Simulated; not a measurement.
# CoSn2: how settings move the results, part 2 of 3

The task, for CoSn2: see how the k-point mesh moves the results, then see how the smearing width on a coarse mesh moves the results.

DFT r2SCAN, scalar-relativistic, plane waves, PAW. The steps go on from the part before.

## (4) K-point mesh: 2×2×2

input.yaml

```yaml
crystal:
  lattice:
    - [-3.1825, 3.1825, 2.7285]
    - [3.1825, -3.1825, 2.7285]
    - [3.1825, 3.1825, -2.7285]
  atoms:
    - { symbol: Co, position: [0.25, 0.25, 0.0], spin: 1.11 }
    - { symbol: Co, position: [0.75, 0.75, 0.0], spin: -1.12 }
    - { symbol: Sn, position: [0.658, 0.158, 0.816] }
    - { symbol: Sn, position: [0.158, 0.342, 0.5] }
    - { symbol: Sn, position: [0.342, 0.842, 0.184] }
    - { symbol: Sn, position: [0.842, 0.658, 0.5] }
basis:
  ecutwfc: 500
kpoints:
  mp_grid: { grid: [2, 2, 2] }
hamiltonian:
  xc: r2scan
scf:
  occupations: { method: gaussian, width: 0.1 }
output:
  forces: true
  stress: true
  eigenvalues: true
  populations: true
magnetization:
  spin_polarized: true
```

Run with:

```bash
dft run input.yaml --threads 1 --pin off --max-ram 2560MiB --backend cpu --events-out ev --progress --plain --runs-dir out
```

What it wrote:

```text
Warning: RAYON_NUM_THREADS=1 ignored (pool sized by the plan → 1); use --threads N
Engine: dft, x86_64-unknown-linux-gnu
Pseudopotentials: kind: paw
Pseudopotential: Co, paw, valence charge 17, recommended cutoff 500 eV (meta_gga), Co.paw
Pseudopotential: Sn, paw, valence charge 14, recommended cutoff 500 eV (meta_gga), Sn.paw
Functional definition: r2SCAN
  parameter k0 = 0.174
  parameter k1 = 0.065
  parameter a1 = 4.9479
  exchange = r2scan_x(k0 = k0, k1 = k1, a1 = a1)
  correlation = r2scan_c
Crystal: 6 atoms, lattice volume = 110.540 Å³
Basis set: ecut = 500 eV, 2773 PW (Γ), exchange–correlation on 160×160×160 points (64 copies of the dense FFT grid, shifted against one another)
Bands: 56, of which v1, the nominal top of the filled ones, is band 45 counted from 1 (44 counted from 0)
Symmetry: 8 space group operations
Space group: I422 (ITA 97), of the structure as read, at distance tolerance 4.8e-5 Å
Magnetic group: BNS 97.151 (UNI 811), of the structure as read, at distance tolerance 4.8e-5 Å
k-points: 4 of 8
Non-local potential: Co, projectors of the file, l = 0: 3, l = 1: 2, l = 2: 3, l = 3: 1
Non-local potential: Sn, projectors of the file, l = 0: 2, l = 1: 2, l = 2: 2, l = 3: 2
PAW form: soft (Blöchl's): semilocal exchange-correlation on the pseudo side does not see the compensation charge
PAW frozen core: Co, regenerated for the run's functional (the file was generated under x = pbe(κ = 0.804, μ = 0.2195149727645171), c = pbe(β = 0.06672455060314922))
PAW frozen core: Sn, regenerated for the run's functional (the file was generated under x = pbe(κ = 0.804, μ = 0.2195149727645171), c = pbe(β = 0.06672455060314922))
PAW one-centre angular grid: Co, 590 points (default); XC on 160 Gauss nodes
PAW one-centre angular grid: Sn, 590 points (default); XC on 249 of its mesh's 2787 points in the sphere
Initial density: superposition of atomic densities (chi_scale 0.1, normalization cell)
Starting moments: Σ|m| = 2.23 μB on 2 of 6 sites
Initial wavefunctions: pseudopotential atomic-orbital guess
Functional: x = r2scan, c = r2scan; τ floored in thin density (d = 2e-4 eV/Å³)
SCF iter   1: F=—  HF=-34413.244482 eV  |F-HF|=—  |Δ(HF+E_count)|=         —  Δρ=2.47e-2 (↑2.47e-2 ↓2.46e-2)  dr2=4.29e0  dr2_τ=1.54e-2  dr2_m=9.70e-2  M=-0.007 μB ∫|m|=2.545 μB  β_m=0.30  ethr=3.10e-3  ⟨swp⟩=6.5  Hψ=1712  notcnv=0
Mixer restart at iter 1: flushing history
preconditioner: auto → Kerker (q_TF=auto, 2.636 Å⁻¹)  [metal: Δε(μ)=0.006 eV  Ē_g=17.035 eV  σ=0.100 eV  W_gap=0.03  n_scr=34 (ndim 8)  ℏωp=30.4 eV  f_vac=0.000  D(μ)=4.42/eV (n_scr^D=34)]
spin=Collinear: Kerker preconditioning applied to the charge; magnetization (m = ρ↑ − ρ↓) channel mixes plain (no charge-response kernel on spin).
SCF iter   2: F=—  HF=-34415.418145 eV  |F-HF|=—  |Δ(HF+E_count)|=    2.17e0  Δρ=1.91e-2 (↑1.91e-2 ↓1.91e-2)  dr2=3.31e0  dr2_τ=4.87e-3  dr2_m=3.57e-2  M=-0.008 μB ∫|m|=2.553 μB  β_m=0.30  ethr=3.10e-3  ⟨swp⟩=2.0  Hψ=584  notcnv=0  defer=18  κ⁻¹=1.0e0(r=1)
SCF iter   3: F=—  HF=-34416.851916 eV  |F-HF|=—  |Δ(HF+E_count)|=    1.43e0  Δρ=1.41e-2 (↑1.41e-2 ↓1.40e-2)  dr2=8.30e-1  dr2_τ=6.33e-3  dr2_m=5.70e-2  M=-0.010 μB ∫|m|=2.623 μB  β_m=0.30  ethr=3.10e-3  ⟨swp⟩=3.0  Hψ=952  notcnv=0  defer=18  κ⁻¹=1.3e-2(r=2)
SCF iter   4: F=—  HF=-34416.169613 eV  |F-HF|=—  |Δ(HF+E_count)|=   6.82e-1  Δρ=1.13e-2 (↑1.13e-2 ↓1.12e-2)  dr2=3.03e-1  dr2_τ=9.35e-3  dr2_m=4.26e-2  M=-0.013 μB ∫|m|=2.645 μB  β_m=0.40  ethr=9.22e-4  ⟨swp⟩=2.0  Hψ=634  notcnv=0  defer=18  κ⁻¹=1.2e-2(r=3)
SCF iter   5: F=—  HF=-34416.963951 eV  |F-HF|=—  |Δ(HF+E_count)|=   7.94e-1  Δρ=8.73e-3 (↑8.73e-3 ↓8.48e-3)  dr2=2.41e-1  dr2_τ=5.43e-4  dr2_m=2.12e-3  M=-0.017 μB ∫|m|=2.688 μB  β_m=0.42  ethr=3.37e-4  ⟨swp⟩=2.8  Hψ=886  notcnv=0  defer=18  κ⁻¹=7.5e-3(r=4)
SCF iter   6: F=—  HF=-34417.005742 eV  |F-HF|=—  |Δ(HF+E_count)|=         —  Δρ=9.93e-3 (↑9.93e-3 ↓9.32e-3)  dr2=2.41e-1  dr2_τ=7.49e-4  dr2_m=2.23e-2  M=-0.023 μB ∫|m|=2.793 μB  β_m=0.34  ethr=2.68e-4  ⟨swp⟩=1.0  Hψ=448  notcnv=0  defer=18
Mixer restart at iter 6: flushing history
SCF iter   7: F=—  HF=-34417.122258 eV  |F-HF|=—  |Δ(HF+E_count)|=   1.17e-1  Δρ=9.02e-3 (↑9.02e-3 ↓8.51e-3)  dr2=1.99e-1  dr2_τ=2.50e-3  dr2_m=2.86e-2  M=-0.025 μB ∫|m|=2.855 μB  β_m=0.59  ethr=2.67e-4  ⟨swp⟩=2.0  Hψ=502  notcnv=0  defer=18  κ⁻¹=1.0e0(r=1)
SCF iter   8: F=—  HF=-34417.238039 eV  |F-HF|=—  |Δ(HF+E_count)|=   1.16e-1  Δρ=5.04e-3 (↑4.98e-3 ↓5.04e-3)  dr2=7.15e-2  dr2_τ=6.37e-4  dr2_m=1.67e-2  M=-0.026 μB ∫|m|=3.015 μB  β_m=0.96  ethr=2.21e-4  ⟨swp⟩=2.0  Hψ=932  notcnv=0  defer=18  κ⁻¹=4.7e-2(r=2)
SCF iter   9: F=—  HF=-34417.227292 eV  |F-HF|=—  |Δ(HF+E_count)|=   1.07e-2  Δρ=1.63e-3 (↑1.63e-3 ↓1.60e-3)  dr2=1.47e-2  dr2_τ=9.10e-5  dr2_m=1.69e-4  M=-0.024 μB ∫|m|=3.048 μB  β_m=0.52  ethr=7.94e-5  ⟨swp⟩=2.0  Hψ=578  notcnv=0  defer=18  κ⁻¹=1.1e-2(r=3)
SCF iter  10: F=—  HF=-34417.224756 eV  |F-HF|=—  |Δ(HF+E_count)|=   2.54e-3  Δρ=1.03e-3 (↑1.03e-3 ↓9.06e-4)  dr2=4.12e-3  dr2_τ=4.79e-5  dr2_m=3.12e-4  M=-0.022 μB ∫|m|=3.044 μB  β_m=1.00  ethr=1.64e-5  ⟨swp⟩=2.0  Hψ=870  notcnv=0  defer=18  κ⁻¹=3.8e-3(r=4)
SCF iter  11: F=—  HF=-34417.227624 eV  |F-HF|=—  |Δ(HF+E_count)|=   2.87e-3  Δρ=9.11e-4 (↑9.11e-4 ↓7.99e-4)  dr2=2.50e-3  dr2_τ=7.17e-6  dr2_m=6.81e-5  M=-0.019 μB ∫|m|=3.082 μB  β_m=1.00  ethr=4.58e-6  ⟨swp⟩=2.0  Hψ=826  notcnv=0  defer=18  κ⁻¹=6.4e-4(r=5)
SCF iter  12: F=—  HF=-34417.227044 eV  |F-HF|=—  |Δ(HF+E_count)|=   5.79e-4  Δρ=3.36e-4 (↑3.20e-4 ↓3.36e-4)  dr2=2.08e-4  dr2_τ=1.89e-6  dr2_m=2.37e-5  M=-0.019 μB ∫|m|=3.057 μB  β_m=1.00  ethr=2.77e-6  ⟨swp⟩=2.0  Hψ=854  notcnv=0  defer=18  κ⁻¹=6.3e-5(r=6)
SCF iter  13: F=—  HF=-34417.227475 eV  |F-HF|=—  |Δ(HF+E_count)|=   4.30e-4  Δρ=2.99e-4 (↑2.01e-4 ↓2.99e-4)  dr2=1.46e-4  dr2_τ=1.65e-6  dr2_m=3.37e-6  M=-0.015 μB ∫|m|=3.066 μB  β_m=1.00  ethr=2.32e-7  ⟨swp⟩=2.0  Hψ=589  notcnv=0  defer=18  κ⁻¹=3.0e-5(r=7)
SCF iter  14: F=—  HF=-34417.227652 eV  |F-HF|=—  |Δ(HF+E_count)|=   1.77e-4  Δρ=2.54e-4 (↑1.89e-4 ↓2.54e-4)  dr2=1.39e-4  dr2_τ=6.49e-7  dr2_m=2.96e-6  M=-0.014 μB ∫|m|=3.071 μB  β_m=1.00  ethr=1.62e-7  ⟨swp⟩=2.0  Hψ=537  notcnv=0  defer=18  κ⁻¹=2.9e-5(r=8)
SCF iter  15: F=—  HF=-34417.227665 eV  |F-HF|=—  |Δ(HF+E_count)|=   1.36e-5  Δρ=1.36e-4 (↑8.82e-5 ↓1.36e-4)  dr2=3.77e-5  dr2_τ=1.51e-7  dr2_m=7.18e-7  M=-0.012 μB ∫|m|=3.074 μB  β_m=1.00  ethr=1.54e-7  ⟨swp⟩=2.0  Hψ=533  notcnv=0  defer=18  κ⁻¹=4.4e-6(r=8)
SCF iter  16: F=—  HF=-34417.227658 eV  |F-HF|=—  |Δ(HF+E_count)|=   7.39e-6  Δρ=6.43e-5 (↑3.82e-5 ↓6.43e-5)  dr2=7.42e-6  dr2_τ=4.02e-8  dr2_m=2.68e-7  M=-0.010 μB ∫|m|=3.073 μB  β_m=1.00  ethr=4.18e-8  ⟨swp⟩=1.2  Hψ=450  notcnv=0  defer=18  κ⁻¹=7.0e-6(r=8)
SCF iter  17: F=—  HF=-34417.227654 eV  |F-HF|=—  |Δ(HF+E_count)|=   4.23e-6  Δρ=4.67e-5 (↑4.67e-5 ↓2.03e-5)  dr2=2.71e-6  dr2_τ=2.38e-8  dr2_m=3.71e-7  M=-0.009 μB ∫|m|=3.073 μB  β_m=1.00  ethr=8.25e-9  ⟨swp⟩=2.0  Hψ=808  notcnv=0  defer=18  κ⁻¹=7.8e-6(r=8)
SCF iter  18: F=—  HF=-34417.227659 eV  |F-HF|=—  |Δ(HF+E_count)|=   5.36e-6  Δρ=4.65e-5 (↑4.65e-5 ↓2.24e-5)  dr2=2.54e-6  dr2_τ=1.57e-8  dr2_m=4.89e-7  M=-0.007 μB ∫|m|=3.071 μB  β_m=1.00  ethr=3.01e-9  ⟨swp⟩=2.0  Hψ=806  notcnv=0  defer=18  κ⁻¹=1.4e-6(r=8)
SCF iter  19: F=—  HF=-34417.227659 eV  |F-HF|=—  |Δ(HF+E_count)|=   1.02e-8  Δρ=2.09e-5 (↑1.84e-5 ↓2.09e-5)  dr2=5.58e-7  dr2_τ=7.86e-9  dr2_m=2.40e-7  M=-0.007 μB ∫|m|=3.071 μB  β_m=1.00  ethr=2.83e-9  ⟨swp⟩=2.0  Hψ=779  notcnv=0  defer=18  κ⁻¹=3.4e-6(r=8)
SCF iter  20: F=—  HF=-34417.227660 eV  |F-HF|=—  |Δ(HF+E_count)|=   1.19e-6  Δρ=1.64e-5 (↑1.41e-5 ↓1.64e-5)  dr2=3.66e-7  dr2_τ=3.83e-9  dr2_m=1.48e-7  M=-0.005 μB ∫|m|=3.071 μB  β_m=1.00  ethr=6.20e-10  ⟨swp⟩=2.0  Hψ=807  notcnv=0  defer=18  κ⁻¹=1.1e-4(r=8)
SCF iter  21: F=—  HF=-34417.227661 eV  |F-HF|=—  |Δ(HF+E_count)|=   1.10e-6  Δρ=1.05e-5 (↑1.05e-5 ↓7.74e-6)  dr2=1.58e-7  dr2_τ=2.57e-9  dr2_m=4.59e-8  M=-0.004 μB ∫|m|=3.071 μB  β_m=1.00  ethr=4.07e-10  ⟨swp⟩=2.8  Hψ=845  notcnv=0  defer=18  κ⁻¹=7.5e-5(r=8)
SCF iter  22: F=—  HF=-34417.227662 eV  |F-HF|=—  |Δ(HF+E_count)|=   7.28e-7  Δρ=1.07e-5 (↑3.93e-6 ↓1.07e-5)  dr2=1.05e-7  dr2_τ=1.44e-9  dr2_m=3.11e-8  M=-0.002 μB ∫|m|=3.071 μB  β_m=0.95  ethr=1.75e-10  ⟨swp⟩=3.0  Hψ=886  notcnv=0  defer=18  κ⁻¹=1.6e-5(r=8)
SCF iter  23: F=—  HF=-34417.227662 eV  |F-HF|=—  |Δ(HF+E_count)|=   1.69e-7  Δρ=5.54e-6 (↑3.42e-6 ↓5.54e-6)  dr2=6.66e-8  dr2_τ=4.93e-10  dr2_m=1.62e-9  M=-0.000 μB ∫|m|=3.071 μB  β_m=1.00  ethr=1.16e-10  ⟨swp⟩=3.0  Hψ=894  notcnv=0  defer=18  κ⁻¹=4.1e-5(r=8)
SCF iter  24: F=—  HF=-34417.227662 eV  |F-HF|=—  |Δ(HF+E_count)|=   8.47e-9  Δρ=3.31e-6 (↑2.69e-6 ↓3.31e-6)  dr2=2.65e-8  dr2_τ=1.91e-10  dr2_m=9.90e-10  M=-0.000 μB ∫|m|=3.071 μB  β_m=1.00  ethr=7.40e-11  ⟨swp⟩=2.4  Hψ=772  notcnv=0  defer=18  κ⁻¹=3.9e-5(r=8)
SCF iter  25: F=-34417.227662 eV  HF=-34417.227662 eV  |F-HF|=1.32e-8  |Δ(HF+E_count)|=   4.13e-9  Δρ=3.00e-6 (↑1.48e-6 ↓3.00e-6)  dr2=2.08e-8  dr2_τ=6.53e-11  dr2_m=8.54e-10  M=-0.000 μB ∫|m|=3.071 μB  ethr=2.95e-11  ⟨swp⟩=8.6  Hψ=1992  notcnv=0
SCF 1 converged in 25 iterations: F = -34417.227662 eV  dr2 = 2.08e-8
this state was not tested for a lower state beside it, because the mixer in use, unlike msr1, does not test its closes by its own steps (another_mixer; see scf.mixing.algorithm and scf.lower_state_search)
SCF converged after 25 iterations
Magnetization: -0.0005 μB (44.9998 up, 45.0002 down)
Absolute magnetization: 3.0895 μB (∫|ρ↑−ρ↓|, with the PAW one-centre terms)
Spin contamination: 1.0716 ħ² per cell (⟨S²⟩ above its minimum at these occupations)
Per-site moments (μB) at R_I (Å): [(1.2035880995391888, 1.12550625), (-1.2040603984128793, 1.12550625), (-3.0341004721968982e-6, 1.138017082793212), (-3.0341004718925178e-6, 1.138017082793212), (-3.0341004721312413e-6, 1.1380170827932117), (-3.0341004722334994e-6, 1.138017082793212)]
Free energy (F): -34417.227662 eV
Harris-Foulkes:  -34417.227662 eV  (|F-HF|=1.32e-8)
Internal energy: -34417.216777 eV  (E = F + TS)
E sigma→0 (E₀):  -34417.222220 eV
Entropy (-TS):   -0.010885 eV (-1.814 meV/atom)
Fermi energy:    15.292031 eV
--- Per-component energies (eV) ---
  E_band       = -791.967832
  E_kinetic    = 1659.671901
  E_local      = -9860.759617  (includes V_loc(G=0)·N_el)
  E_nonlocal   = 796.984538
  E_hartree    = 4966.222487
  E_xc         = -1812.220058
  E_vxc        = -876.478274  (∫ρ·V_xc dr)
  E_paw        = -19702.306825  (= ΣΔE_a)
  E_vpaw       = -2499.709164  (= ΣTr[D̂ρ^β])
  E_aug_tail   = 0.000067  (compensation charges beyond the density's cutoff)
  E_vtau       = 55.887155  (kinetic-family band-sum trace: ∫τ·v_τ [+ j·A + Jᵃ·Aᵃ] dr)
  E_ewald      = -10467.160138
  E_core_change = 2.350867  (= ΣΔE_core)
  E_smearing   = -0.010885  (= −TS)
  E_closure    = 0.000000  (closes the sum)
  Σ components = -34417.227662   (vs F -34417.227662, Δ=0.00e0)
--- Forces (eV/Å), atoms counted from 1 ---
  atom   1  Co     0.00000000    -0.00000000     0.00000000
  atom   2  Co     0.00000000     0.00000000     0.00000000
  atom   3  Sn     0.85818205     0.85818205    -0.00000000
  atom   4  Sn    -0.85818205     0.85818205     0.00000000
  atom   5  Sn    -0.85818205    -0.85818205     0.00000000
  atom   6  Sn     0.85818205    -0.85818205    -0.00000000
  max |Σ_I F_I| component: 1.11e-16 eV/Å
--- Stress (GPa, compression-positive) ---
        1.518720       0.000000      -0.000000
        0.000000       1.518720      -0.000000
       -0.000000      -0.000000      -7.286479
  P = ⅓ Tr σ = -1.4163 GPa (-14.163 kbar)
--- Band table (eV; the first three rows and the last of 8) ---
  k-point 0 ↑: bands = ["-84.0896", "-82.2580", "-46.0739", "-45.8840", "-45.8840", "-44.1512", "-44.1512", "-44.1104", "-7.6823", "-7.6519", "-7.5995", "-7.5655", "-7.5655", "-7.5475", "-7.5101", "-7.5101", "-7.4916", "-7.4366", "-7.4152", "-7.4109", "-7.3955", "-7.3955", "-7.3648", "-7.3648", "-7.3560", "-7.3142", "-7.3113", "-7.3113", "2.1316", "8.4826", "9.4973", "9.4973", "11.0208", "11.0813", "11.0813", "11.4310", "11.8843", "12.3957", "12.3957", "12.6036", "12.7764", "12.8292", "13.4222", "13.8695", "13.8695", "14.1536", "15.2270", "15.5319", "15.5319", "15.6072", "17.6919", "20.0976", "20.2475", "20.2475", "20.7809", "22.8727"]
  k-point 1 ↑: bands = ["-84.0896", "-82.2580", "-46.0740", "-45.8840", "-45.8840", "-44.1513", "-44.1512", "-44.1105", "-7.7250", "-7.6672", "-7.6643", "-7.5755", "-7.5489", "-7.5142", "-7.4865", "-7.4782", "-7.4683", "-7.4518", "-7.4370", "-7.4170", "-7.3858", "-7.3841", "-7.3679", "-7.3654", "-7.3354", "-7.3270", "-7.2943", "-7.2917", "3.7720", "4.7542", "8.1097", "9.4728", "10.4983", "10.9010", "11.5902", "11.8033", "11.8989", "12.0654", "12.7776", "12.8672", "13.0706", "13.3026", "13.7509", "14.1415", "14.4141", "15.6985", "15.7969", "16.4276", "17.6349", "18.8086", "19.1830", "19.4759", "19.6207", "20.0589", "20.4083", "21.3215"]
  k-point 2 ↑: bands = ["-84.0896", "-82.2580", "-46.0734", "-45.8840", "-45.8840", "-44.1513", "-44.1513", "-44.1111", "-7.7083", "-7.7064", "-7.6241", "-7.6217", "-7.5111", "-7.5079", "-7.5023", "-7.5004", "-7.4507", "-7.4485", "-7.4248", "-7.4226", "-7.4035", "-7.4014", "-7.3663", "-7.3627", "-7.3170", "-7.3137", "-7.2953", "-7.2950", "4.5187", "4.5626", "7.9703", "8.0995", "9.4974", "9.5601", "11.8239", "12.3521", "12.3917", "12.4371", "13.0165", "13.3320", "13.4773", "13.7029", "14.2853", "14.5262", "14.7188", "15.4727", "16.6644", "16.8614", "18.0423", "18.1118", "18.7096", "18.8674", "19.9306", "19.9924", "21.7559", "21.8682"]
  k-point 3 ↓: bands = ["-84.0901", "-82.2581", "-46.0746", "-45.8846", "-45.8846", "-44.1515", "-44.1515", "-44.1107", "-7.7212", "-7.7178", "-7.6819", "-7.5946", "-7.5008", "-7.5008", "-7.4901", "-7.4901", "-7.4527", "-7.4527", "-7.4261", "-7.4244", "-7.3873", "-7.3500", "-7.3490", "-7.3406", "-7.3406", "-7.3284", "-7.3141", "-7.3141", "5.5461", "6.0352", "6.0352", "7.1885", "8.1880", "8.6232", "11.7399", "11.7399", "12.3595", "12.6079", "13.0840", "13.5515", "14.1024", "14.1024", "14.3991", "15.3922", "15.3922", "15.8820", "17.3914", "17.3914", "17.8268", "17.8319", "17.8319", "20.1744", "21.1418", "21.1418", "21.9184", "23.5614"]
--- Löwdin populations: 6 sites ---
  site symbol       q [e]    m [muB]
     0     Co     16.6063     1.1932
     1     Co     16.6062    -1.1937
     2     Sn     14.0827    -0.0000
     3     Sn     14.0827    -0.0000
     4     Sn     14.0827    -0.0000
     5     Sn     14.0827    -0.0000
  spilling = 0.005073 (of n_electrons = 90.000000)
```

It took 38 s on 1 thread of Intel Xeon Platinum 8259CL at 2.50GHz (Skylake/Cascade Lake), shared host; peak memory 0.76 GiB.

Result: -5736.2037 eV/atom at zero smearing, pressure -1.42 GPa, largest force 1.214 eV/Å and no gap on the mesh. Site moments in spheres: Co +1.20, Co -1.20 μB; cell moment 0.00 μB. The log warns that the state wasn't tested for a lower one.

## (5) What the k-point mesh changes

ΔE: energy per atom at zero smearing, less that of the run at 8×8×8. Pressure is positive in compression.

```csv
mesh,ΔE (meV/atom),pressure (GPa),largest change of a force component (eV/Å),gap on the mesh (eV),cell moment (μB),irreducible points,SCF cycles,CPU time
1×1×1,753,8.26,1.000,0.602,0.00,1,18,15 s
2×2×2,-62.4,-1.42,0.250,none,0.00,4,25,38 s
8×8×8,0.00,-0.68,0.000,none,-0.01,59,26,8 min
```

Times: CPU seconds on a shared machine, a rough guide.

Stopped at the time limit and not shown: 4×4×4; 6×6×6.

(Part 2 of 3 ends here.)
